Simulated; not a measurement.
# TiH+ (quintet): PBE0, B3LYP over a scan of the distance Ti1–H2, def2-TZVPP

How well do these functionals follow the top wave-function level for TiH+ (quintet) over a scan of the distance Ti1–H2?

Method: def2-TZVPP, all electrons in the functionals; program: unnamed code, Gaussian basis.

To be run: PBE0, B3LYP, at 1.785 Å; 2.018 Å; 2.236 Å; 2.501 Å; 2.678 Å; 3.090 Å; 3.511 Å; 4.226 Å; 4.960 Å; 5.919 Å; 7.545 Å.

49 further runs of the same task are left out: 22 for a known fault of the program, 18 that didn't finish, 9 set aside as unsound or not needed.

### Step 1. The system

The geometry derives from a PBE0/def2-TZVP stationary point (not a proven minimum). One bond is set to the value named and the two fragments are kept rigid.

2 atoms, charge 1, spin multiplicity 5.

Atoms are counted from 1 here; the program's logs count them from 0.

Bond lengths: Ti1–H2 2.236 Å.

No dispersion term is added. B3LYP takes the VWN-RPA correlation.

The geometry shown and the zero of energy belong to the point 2.236 Å. The yardstick, FCI, and other wave-function levels (R restricted, U unrestricted, valence and pair active spaces) come from earlier runs.

### Step 2. PBE0, 1.785 Å

Contents of in.yaml:

```yaml
crystal:
  periodic: [false, false, false]
  atoms:
    - {symbol: Ti, position_ang: [0.000000, 0.000000, 0.000000]}
    - {symbol: H, position_ang: [0.000000, 0.000000, 1.785000]}
basis:
  gaussian: {orbitals: def2-TZVPP}
total_charge: 1
magnetization: {spin_polarized: true, initial_magnetization: 4}
hamiltonian: {xc: {name: PBE0}}
output: {orbitals: {seedname: orbitals}}
```

The run is started by

```console
> dft run in.yaml --threads 1 --pin off --events-out ev --progress --plain --max-ram 2393MiB
```

Log:

```text
Functional definition: PBE0
  name "PBE0"
  cite "Adamo & Barone, J. Chem. Phys. 110, 6158 (1999) doi:10.1063/1.478522"
  cite "Perdew, Burke & Ernzerhof, Phys. Rev. Lett. 77, 3865 (1996) doi:10.1103/PhysRevLett.77.3865"
  parent pbe
  parameter a = 0.25
  parameter kappa = 0.804
  parameter beta = 0.06672455060314922
  exchange = (1 - a)*pbe_x(kappa = kappa, mu = beta*pi^2/3) + a*exact_x
  correlation = pbe_c(beta = beta)
571 factors; their error is unknown
mean field evaluation 1: about -23106.4740 eV, gradient 4.7e1 eV
mean field evaluation 2: about -23088.6926 eV, gradient 7.6e1 eV
mean field evaluation 4: about -23113.6944 eV, gradient 1.4e0 eV
mean field evaluation 8: about -23113.7007 eV, gradient 2.2e-2 eV
mean field evaluation 16: about -23113.8332 eV, gradient 4.2e-4 eV
mean field evaluation 32: about -23113.8256 eV, gradient 1.2e0 eV
mean field -23113.83319804 eV, -849.4177029090 hartree, gradient 9.1e-6 eV, S^2 6.000601; 2 other end points of the search recorded, 0 dependent functions left out
reference -23113.83323562 eV, -849.4177042901 hartree; 13, 9 occupied and 65, 69 virtual orbitals, 571 factors
Total energy: -23113.83323562 eV, -849.4177042901 hartree
```

Wall time 7 s (1 thread of Arm Neoverse V1, shared host).

From the report: ⟨S²⟩ of the determinant 6.001 (pure quintet: 6.00).

Orbitals, density, ELF and potential are computed afterwards from the orbital file.

Frontier orbitals at PBE0/def2-TZVPP (alpha spin), with the share of their density that lies nearest to each atom:

```tsv
orbital	energy (eV)	lies on
HOMO	-10.38	Ti1 97 %
LUMO	-7.58	Ti1 91 %; H2 9 %
```

ELF in a plane through or near 2 of the atoms.

Values, 10 rows by 14 columns:
```
0.00 0.00 0.00 0.00 0.00 0.00 0.00 0.00 0.00 0.00 0.00 0.00 0.00 0.00
0.00 0.00 0.01 0.04 0.04 0.03 0.06 0.08 0.03 0.01 0.00 0.00 0.00 0.00
0.00 0.00 0.05 0.12 0.12 0.07 0.13 0.17 0.11 0.10 0.04 0.00 0.00 0.00
0.00 0.00 0.03 0.18 0.45 0.43 0.39 0.23 0.47 0.74 0.65 0.17 0.00 0.00
0.00 0.00 0.00 0.05 0.78 0.70 0.74 0.14 0.91 1.00 0.97 0.63 0.00 0.00
0.00 0.00 0.00 0.02 0.59 0.69 0.58 0.11 0.97 1.00 0.99 0.72 0.01 0.00
0.00 0.00 0.01 0.12 0.70 0.76 0.64 0.19 0.73 0.94 0.89 0.42 0.00 0.00
0.00 0.00 0.05 0.17 0.24 0.16 0.23 0.21 0.24 0.35 0.23 0.03 0.00 0.00
0.00 0.00 0.04 0.10 0.08 0.05 0.10 0.14 0.08 0.05 0.01 0.00 0.00 0.00
0.00 0.00 0.00 0.01 0.01 0.01 0.02 0.03 0.01 0.00 0.00 0.00 0.00 0.00
```
The map spans 7.0 Å across and 5.2 Å up, centred on the molecule. Atoms in the plane (x, y in Å): Ti1 (-0.9, 0.0), H2 (0.9, 0.0).

log10 of the density (e/Å³) in the same plane.

Values, 10 rows by 14 columns:
```
-4.0 -4.0 -3.6 -3.3 -3.1 -3.0 -3.0 -3.1 -3.3 -3.6 -4.0 -4.0 -4.0 -4.0
-4.0 -3.5 -2.8 -2.5 -2.2 -2.2 -2.1 -2.2 -2.5 -2.8 -3.3 -3.8 -4.0 -4.0
-3.8 -3.1 -2.4 -2.0 -1.6 -1.5 -1.5 -1.7 -1.9 -2.2 -2.7 -3.2 -4.0 -4.0
-3.7 -2.9 -2.0 -1.3 -0.6 -0.3 -0.5 -0.9 -1.1 -1.3 -1.9 -2.6 -3.5 -4.0
-4.0 -3.2 -2.1 -1.0  0.5  1.1  0.5 -0.4 -0.3 -0.4 -1.3 -2.1 -3.2 -3.9
-4.0 -3.6 -2.2 -1.0  0.7  2.0  0.7 -0.3 -0.1 -0.1 -1.2 -2.0 -3.1 -3.9
-3.8 -3.0 -2.0 -1.1  0.0  0.4  0.0 -0.6 -0.7 -0.9 -1.6 -2.3 -3.3 -4.0
-3.7 -3.0 -2.2 -1.6 -1.1 -1.0 -1.1 -1.3 -1.5 -1.7 -2.3 -2.9 -3.7 -4.0
-3.9 -3.2 -2.5 -2.1 -1.8 -1.7 -1.7 -1.8 -2.1 -2.4 -2.9 -3.4 -4.0 -4.0
-4.0 -3.8 -3.2 -2.9 -2.6 -2.6 -2.5 -2.6 -2.9 -3.2 -3.7 -4.0 -4.0 -4.0
```
The map spans 7.0 Å across and 5.2 Å up, centred on the molecule. Atoms in the plane (x, y in Å): Ti1 (-0.9, 0.0), H2 (0.9, 0.0).

On the surface of density 0.002 e/bohr³ the electrostatic potential runs from 5.90 to 11.34 V.

The spin density lies nearest to Ti1 69 %; H2 31 %.

### Step 3. PBE0, 2.018 Å

in.yaml, as its differences from that of step 2:

```diff
@@ -4,3 +4,3 @@
     - {symbol: Ti, position_ang: [0.000000, 0.000000, 0.000000]}
-    - {symbol: H, position_ang: [0.000000, 0.000000, 1.785000]}
+    - {symbol: H, position_ang: [0.000000, 0.000000, 2.018000]}
 basis:
```

The command is unchanged.

Log:

```text
Functional definition: PBE0
  name "PBE0"
  cite "Adamo & Barone, J. Chem. Phys. 110, 6158 (1999) doi:10.1063/1.478522"
  cite "Perdew, Burke & Ernzerhof, Phys. Rev. Lett. 77, 3865 (1996) doi:10.1103/PhysRevLett.77.3865"
  parent pbe
  parameter a = 0.25
  parameter kappa = 0.804
  parameter beta = 0.06672455060314922
  exchange = (1 - a)*pbe_x(kappa = kappa, mu = beta*pi^2/3) + a*exact_x
  correlation = pbe_c(beta = beta)
571 factors; their error is unknown
mean field evaluation 1: about -23106.3388 eV, gradient 4.8e1 eV
mean field evaluation 2: about -23086.1420 eV, gradient 7.8e1 eV
mean field evaluation 4: about -23113.9056 eV, gradient 1.3e0 eV
mean field evaluation 8: about -23113.9112 eV, gradient 2.3e-2 eV
mean field evaluation 16: about -23114.0436 eV, gradient 7.7e-4 eV
mean field evaluation 32: about -23114.0227 eV, gradient 1.4e-1 eV
mean field -23114.04355772 eV, -849.4254334850 hartree, gradient 6.2e-6 eV, S^2 6.000604; 2 other end points of the search recorded, 0 dependent functions left out
reference -23114.04359481 eV, -849.4254348478 hartree; 13, 9 occupied and 65, 69 virtual orbitals, 571 factors
Total energy: -23114.04359481 eV, -849.4254348478 hartree
```

It took 7.5 s on 1 thread of Arm Neoverse V1, shared host.

From the report: ⟨S²⟩ of the determinant 6.001 (pure quintet: 6.00).

The fields below are evaluated on a grid from the run's orbitals.

Frontier orbitals at PBE0/def2-TZVPP (alpha spin), with the share of their density that lies nearest to each atom:

```tsv
orbital	energy (eV)	lies on
HOMO	-10.30	Ti1 99 %
LUMO	-7.58	Ti1 93 %; H2 7 %
```

ELF in a plane through or near 2 of the atoms.

Ten even steps from ' ' (0.00) to '@' (1.00):
```
                                                        
                                                        
                                                        
            ..          ......                          
          ........    ..........  ......                
          ..::::::....::::::....::--++++==::            
          ..::==========--::....==##%%@@%%**::          
            ::++########++....::%%@@@@@@@@@@++          
            ..++%%####%%**..  ==@@@@@@@@@@@@##::        
            ..++++++--++++    ++@@@@@@@@@@@@%%::        
            ..====++++++++    ++@@@@@@@@@@@@%%::        
            ..++%%##**%%**..  ==@@@@@@@@@@@@##::        
            ::++########++....::##@@@@@@@@@@++..        
          ..::==========--::....==##%%@@%%**::          
          ..::::::....::::::....::--++++==::            
          ......        ........    ....                
            ..          ......                          
                                                        
                                                        
                                                        
```
The map spans 7.2 Å across and 5.2 Å up, centred on the molecule. Atoms in the plane (x, y in Å): Ti1 (-1.0, 0.0), H2 (1.0, 0.0).

On the surface of density 0.002 e/bohr³ the electrostatic potential runs from 5.59 to 11.31 V.

The spin density lies nearest to Ti1 73 %; H2 27 %.

### Step 4. PBE0, 2.236 Å

in.yaml, as its differences from that of step 3:

```diff
@@ -4,3 +4,3 @@
     - {symbol: Ti, position_ang: [0.000000, 0.000000, 0.000000]}
-    - {symbol: H, position_ang: [0.000000, 0.000000, 2.018000]}
+    - {symbol: H, position_ang: [0.000000, 0.000000, 2.235600]}
 basis:
```

The command is unchanged.

Log, cut to the lines that bear on the results:

```text
Functional definition: PBE0
  name "PBE0"
  cite "Adamo & Barone, J. Chem. Phys. 110, 6158 (1999) doi:10.1063/1.478522"
  cite "Perdew, Burke & Ernzerhof, Phys. Rev. Lett. 77, 3865 (1996) doi:10.1103/PhysRevLett.77.3865"
  parent pbe
[...]
571 factors; their error is unknown
[...]
mean field -23114.07623133 eV, -849.4266342179 hartree, gradient 2.5e-6 eV, S^2 6.000627; 8 other end points of the search recorded, 0 dependent functions left out
reference -23114.07626854 eV, -849.4266355852 hartree; 13, 9 occupied and 65, 69 virtual orbitals, 571 factors
Total energy: -23114.07626854 eV, -849.4266355852 hartree
```

It took 17 s on 1 thread of Arm Neoverse V1, shared host.

From the report: ⟨S²⟩ of the determinant 6.001 (pure quintet: 6.00).

### Step 5. PBE0, 2.501 Å

Contents of in.yaml:

```yaml
crystal:
  periodic: [false, false, false]
  atoms:
    - {symbol: Ti, position_ang: [0.000000, 0.000000, 0.000000]}
    - {symbol: H, position_ang: [0.000000, 0.000000, 2.501000]}
basis:
  gaussian: {orbitals: def2-TZVPP}
total_charge: 1
magnetization: {spin_polarized: true, initial_magnetization: 4}
hamiltonian: {xc: {name: PBE0}}
output: {forces: true, orbitals: {seedname: orbitals}}
```

The command is unchanged.

Log, cut to the lines that bear on the results:

```text
Functional definition: PBE0
  name "PBE0"
  cite "Adamo & Barone, J. Chem. Phys. 110, 6158 (1999) doi:10.1063/1.478522"
  cite "Perdew, Burke & Ernzerhof, Phys. Rev. Lett. 77, 3865 (1996) doi:10.1103/PhysRevLett.77.3865"
  parent pbe
[...]
571 factors; their error is unknown
[...]
mean field -23114.04101373 eV, -849.4253399948 hartree, gradient 2.3e-8 eV, S^2 6.000655; 7 other end points of the search recorded, 0 dependent functions left out
[...]
reference -23114.04105103 eV, -849.4253413655 hartree; 13, 9 occupied and 65, 69 virtual orbitals, 571 factors
Total energy: -23114.04105103 eV, -849.4253413655 hartree
Atom 0 at     0.000000     0.000000     0.000000 Å, force     0.000000     0.000000     0.197621 eV/Å
Atom 1 at     0.000000     0.000000     2.501000 Å, force    -0.000000    -0.000000    -0.197621 eV/Å
Dipole moment:    -0.003425     0.000022     0.046100 e Å
```

It took 22 s on 1 thread of Arm Neoverse V1, shared host.

From the report: ⟨S²⟩ of the determinant 6.001 (pure quintet: 6.00).

From 2.236 Å: +3.4 kJ/mol.

Orbitals, density, ELF and potential are computed afterwards from the orbital file.

Frontier orbitals at PBE0/def2-TZVPP (alpha spin), with the share of their density that lies nearest to each atom:

```tsv
orbital	energy (eV)	lies on
HOMO	-10.42	Ti1 98 %
LUMO	-7.75	Ti1 92 %; H2 8 %
```

ELF in a plane through or near 2 of the atoms.

Values, 10 rows by 14 columns:
```
0.00 0.00 0.00 0.00 0.01 0.01 0.00 0.00 0.00 0.00 0.00 0.00 0.00 0.00
0.00 0.00 0.04 0.08 0.05 0.04 0.07 0.03 0.01 0.01 0.00 0.00 0.00 0.00
0.00 0.01 0.11 0.17 0.11 0.08 0.14 0.06 0.07 0.33 0.23 0.03 0.00 0.00
0.00 0.01 0.06 0.32 0.43 0.40 0.27 0.06 0.65 0.99 0.98 0.68 0.01 0.00
0.00 0.00 0.01 0.41 0.83 0.74 0.40 0.05 0.99 1.00 1.00 0.99 0.10 0.00
0.00 0.00 0.00 0.36 0.49 0.49 0.37 0.05 1.00 1.00 1.00 0.99 0.15 0.00
0.00 0.00 0.03 0.38 0.74 0.75 0.36 0.05 0.91 1.00 1.00 0.93 0.04 0.00
0.00 0.01 0.10 0.24 0.20 0.16 0.21 0.06 0.27 0.84 0.76 0.22 0.00 0.00
0.00 0.01 0.08 0.13 0.08 0.07 0.12 0.05 0.03 0.13 0.06 0.01 0.00 0.00
0.00 0.00 0.01 0.02 0.02 0.02 0.02 0.01 0.00 0.00 0.00 0.00 0.00 0.00
```
The map spans 7.7 Å across and 5.2 Å up, centred on the molecule. Atoms in the plane (x, y in Å): Ti1 (-1.3, 0.0), H2 (1.3, 0.0).

On the surface of density 0.002 e/bohr³ the electrostatic potential runs from 5.05 to 11.31 V.

The spin density lies nearest to Ti1 75 %; H2 25 %.

### Step 6. PBE0, 2.678 Å

Contents of in.yaml:

```yaml
crystal:
  periodic: [false, false, false]
  atoms:
    - {symbol: Ti, position_ang: [0.000000, 0.000000, 0.000000]}
    - {symbol: H, position_ang: [0.000000, 0.000000, 2.678000]}
basis:
  gaussian: {orbitals: def2-TZVPP}
total_charge: 1
magnetization: {spin_polarized: true, initial_magnetization: 4}
hamiltonian: {xc: {name: PBE0}}
output: {orbitals: {seedname: orbitals}}
```

Same command.

Log, cut to the lines that bear on the results:

```text
Functional definition: PBE0
  name "PBE0"
  cite "Adamo & Barone, J. Chem. Phys. 110, 6158 (1999) doi:10.1063/1.478522"
  cite "Perdew, Burke & Ernzerhof, Phys. Rev. Lett. 77, 3865 (1996) doi:10.1103/PhysRevLett.77.3865"
  parent pbe
[...]
571 factors; their error is unknown
[...]
mean field -23114.00342826 eV, -849.4239587543 hartree, gradient 4.4e-6 eV, S^2 6.000665; 9 other end points of the search recorded, 0 dependent functions left out
reference -23114.00346544 eV, -849.4239601206 hartree; 13, 9 occupied and 65, 69 virtual orbitals, 571 factors
Total energy: -23114.00346544 eV, -849.4239601206 hartree
```

Wall time 21 s (1 thread of Arm Neoverse V1, shared host).

From the report: ⟨S²⟩ of the determinant 6.001 (pure quintet: 6.00).

From 2.236 Å: +7.0 kJ/mol.

### Step 7. PBE0, 3.090 Å

in.yaml, as its differences from that of step 6:

```diff
@@ -4,3 +4,3 @@
     - {symbol: Ti, position_ang: [0.000000, 0.000000, 0.000000]}
-    - {symbol: H, position_ang: [0.000000, 0.000000, 2.678000]}
+    - {symbol: H, position_ang: [0.000000, 0.000000, 3.090000]}
 basis:
```

Same command.

Log, cut to the lines that bear on the results:

```text
Functional definition: PBE0
  name "PBE0"
  cite "Adamo & Barone, J. Chem. Phys. 110, 6158 (1999) doi:10.1063/1.478522"
  cite "Perdew, Burke & Ernzerhof, Phys. Rev. Lett. 77, 3865 (1996) doi:10.1103/PhysRevLett.77.3865"
  parent pbe
[...]
571 factors; their error is unknown
[...]
mean field -23113.91981230 eV, -849.4208859245 hartree, gradient 6.0e-6 eV, S^2 6.000675; 16 other end points of the search recorded, 0 dependent functions left out
reference -23113.91984906 eV, -849.4208872755 hartree; 13, 9 occupied and 65, 69 virtual orbitals, 571 factors
Total energy: -23113.91984906 eV, -849.4208872755 hartree
```

Run time: 54 s. Hardware: 1 thread of Arm Neoverse V1, shared host.

From the report: ⟨S²⟩ of the determinant 6.001 (pure quintet: 6.00).

From 2.236 Å: +15.1 kJ/mol.

### Step 8. PBE0, 3.511 Å

in.yaml, as its differences from that of step 7:

```diff
@@ -4,3 +4,3 @@
     - {symbol: Ti, position_ang: [0.000000, 0.000000, 0.000000]}
-    - {symbol: H, position_ang: [0.000000, 0.000000, 3.090000]}
+    - {symbol: H, position_ang: [0.000000, 0.000000, 3.511000]}
 basis:
```

The command is unchanged.

Log, cut to the lines that bear on the results:

```text
Functional definition: PBE0
  name "PBE0"
  cite "Adamo & Barone, J. Chem. Phys. 110, 6158 (1999) doi:10.1063/1.478522"
  cite "Perdew, Burke & Ernzerhof, Phys. Rev. Lett. 77, 3865 (1996) doi:10.1103/PhysRevLett.77.3865"
  parent pbe
[...]
571 factors; their error is unknown
[...]
mean field -23113.86254920 eV, -849.4187815443 hartree, gradient 9.6e-6 eV, S^2 6.000674; 11 other end points of the search recorded, 0 dependent functions left out
reference -23113.86258725 eV, -849.4187829426 hartree; 13, 9 occupied and 65, 69 virtual orbitals, 571 factors
Total energy: -23113.86258725 eV, -849.4187829426 hartree
```

It took 68 s on 1 thread of Arm Neoverse V1, shared host.

From the report: ⟨S²⟩ of the determinant 6.001 (pure quintet: 6.00).

From 2.236 Å: +20.6 kJ/mol.

### Step 9. PBE0, 4.226 Å

Contents of in.yaml:

```yaml
crystal:
  periodic: [false, false, false]
  atoms:
    - {symbol: Ti, position_ang: [0.000000, 0.000000, 0.000000]}
    - {symbol: H, position_ang: [0.000000, 0.000000, 4.226000]}
basis:
  gaussian: {orbitals: def2-TZVPP}
total_charge: 1
magnetization: {spin_polarized: true, initial_magnetization: 4}
hamiltonian: {xc: {name: PBE0}}
output: {forces: true, orbitals: {seedname: orbitals}}
```

The command is unchanged.

Log, cut to the lines that bear on the results:

```text
Functional definition: PBE0
  name "PBE0"
  cite "Adamo & Barone, J. Chem. Phys. 110, 6158 (1999) doi:10.1063/1.478522"
  cite "Perdew, Burke & Ernzerhof, Phys. Rev. Lett. 77, 3865 (1996) doi:10.1103/PhysRevLett.77.3865"
  parent pbe
[...]
571 factors; their error is unknown
[...]
mean field -23113.81793959 eV, -849.4171421716 hartree, gradient 2.9e-10 eV, S^2 6.000678; 8 other end points of the search recorded, 0 dependent functions left out
[...]
reference -23113.81797892 eV, -849.4171436168 hartree; 13, 9 occupied and 65, 69 virtual orbitals, 571 factors
Total energy: -23113.81797892 eV, -849.4171436168 hartree
Atom 0 at     0.000000     0.000000     0.000000 Å, force    -0.000000    -0.000000     0.034262 eV/Å
Atom 1 at     0.000000     0.000000     4.226000 Å, force     0.000000     0.000000    -0.034262 eV/Å
Dipole moment:     0.000002    -0.000572    -0.132252 e Å
```

It took 54 s on 1 thread of Arm Neoverse V1, shared host.

From the report: ⟨S²⟩ of the determinant 6.001 (pure quintet: 6.00).

From 2.236 Å: +24.9 kJ/mol.

### Step 10. PBE0, 4.960 Å

in.yaml, as its differences from that of step 9:

```diff
@@ -4,3 +4,3 @@
     - {symbol: Ti, position_ang: [0.000000, 0.000000, 0.000000]}
-    - {symbol: H, position_ang: [0.000000, 0.000000, 4.226000]}
+    - {symbol: H, position_ang: [0.000000, 0.000000, 4.960000]}
 basis:
```

Launched as before.

Log, cut to the lines that bear on the results:

```text
Functional definition: PBE0
  name "PBE0"
  cite "Adamo & Barone, J. Chem. Phys. 110, 6158 (1999) doi:10.1063/1.478522"
  cite "Perdew, Burke & Ernzerhof, Phys. Rev. Lett. 77, 3865 (1996) doi:10.1103/PhysRevLett.77.3865"
  parent pbe
[...]
571 factors; their error is unknown
[...]
mean field -23113.80166312 eV, -849.4165440222 hartree, gradient 6.5e-11 eV, S^2 6.000678; 9 other end points of the search recorded, 0 dependent functions left out
[...]
reference -23113.80170363 eV, -849.4165455108 hartree; 13, 9 occupied and 65, 69 virtual orbitals, 571 factors
Total energy: -23113.80170363 eV, -849.4165455108 hartree
Atom 0 at     0.000000     0.000000     0.000000 Å, force    -0.000000     0.000000     0.013563 eV/Å
Atom 1 at     0.000000     0.000000     4.960000 Å, force     0.000000    -0.000000    -0.013563 eV/Å
Dipole moment:     0.000000     0.000136    -0.188925 e Å
```

Run time: 89 s. Hardware: 1 thread of Arm Neoverse V1, shared host.

From the report: ⟨S²⟩ of the determinant 6.001 (pure quintet: 6.00).

From 2.236 Å: +26.5 kJ/mol.

### Step 11. PBE0, 5.919 Å

Contents of in.yaml:

```yaml
crystal:
  periodic: [false, false, false]
  atoms:
    - {symbol: Ti, position_ang: [0.000000, 0.000000, 0.000000]}
    - {symbol: H, position_ang: [0.000000, 0.000000, 5.919000]}
basis:
  gaussian: {orbitals: def2-TZVPP}
total_charge: 1
magnetization: {spin_polarized: true, initial_magnetization: 4}
hamiltonian: {xc: {name: PBE0}}
output: {orbitals: {seedname: orbitals}}
```

Same command.

Log, cut to the lines that bear on the results:

```text
Functional definition: PBE0
  name "PBE0"
  cite "Adamo & Barone, J. Chem. Phys. 110, 6158 (1999) doi:10.1063/1.478522"
  cite "Perdew, Burke & Ernzerhof, Phys. Rev. Lett. 77, 3865 (1996) doi:10.1103/PhysRevLett.77.3865"
  parent pbe
[...]
571 factors; their error is unknown
[...]
mean field -23113.79398330 eV, -849.4162617939 hartree, gradient 7.5e-6 eV, S^2 6.000678; 9 other end points of the search recorded, 0 dependent functions left out
reference -23113.79402607 eV, -849.4162633658 hartree; 13, 9 occupied and 65, 69 virtual orbitals, 571 factors
Total energy: -23113.79402607 eV, -849.4162633658 hartree
```

Wall time 2.3 min (1 thread of Arm Neoverse V1, shared host).

From the report: ⟨S²⟩ of the determinant 6.001 (pure quintet: 6.00).

From 2.236 Å: +27.2 kJ/mol.

Orbitals, density, ELF and potential are computed afterwards from the orbital file.

Frontier orbitals at PBE0/def2-TZVPP (alpha spin), with the share of their density that lies nearest to each atom:

```tsv
orbital	energy (eV)	lies on
HOMO-1	-11.10	Ti1 100 %
HOMO	-10.67	Ti1 100 %
LUMO	-8.30	Ti1 100 %
```

ELF in a plane through or near 2 of the atoms.

Ten even steps from ' ' (0.00) to '@' (1.00):
```
            ....                                        
          ..::--::..                                    
          ::====--::                                    
          ::==++==--..                ..====::          
          ..======--..              ..==**##++::        
          ..--==--::..              **%%@@@@@@**..      
            ====::::....          --@@@@@@@@@@@@==      
          ::####==::::..          **@@@@@@@@@@@@##..    
        ..++**##**==::..          %%@@@@@@@@@@@@@@--    
      ..==##++**##==..          ..@@@@@@@@@@@@@@@@--    
      ..++%%******--            ..@@@@@@@@@@@@@@@@==    
    ..::==%%++**--                %%@@@@@@@@@@@@%%--    
    ..::--++##++                  **@@@@@@@@@@@@##..    
    ....::--++::                  --@@@@@@@@@@@@==      
    ....::--==::                    **@@@@@@@@##..      
    ..::--====--                    ..--##%%++..        
      ..--==++--..                    ..====--          
      ..::====--..                                      
        ..::--::                                        
            ..                                          
```
The map spans 11.1 Å across and 5.2 Å up, centred on the molecule. Atoms in the plane (x, y in Å): Ti1 (-3.0, 0.0), H2 (3.0, 0.0).

On the surface of density 0.002 e/bohr³ the electrostatic potential runs from 2.35 to 11.87 V.

The spin density lies nearest to Ti1 75 %; H2 25 %.

(Part 1 of 2 ends here.)
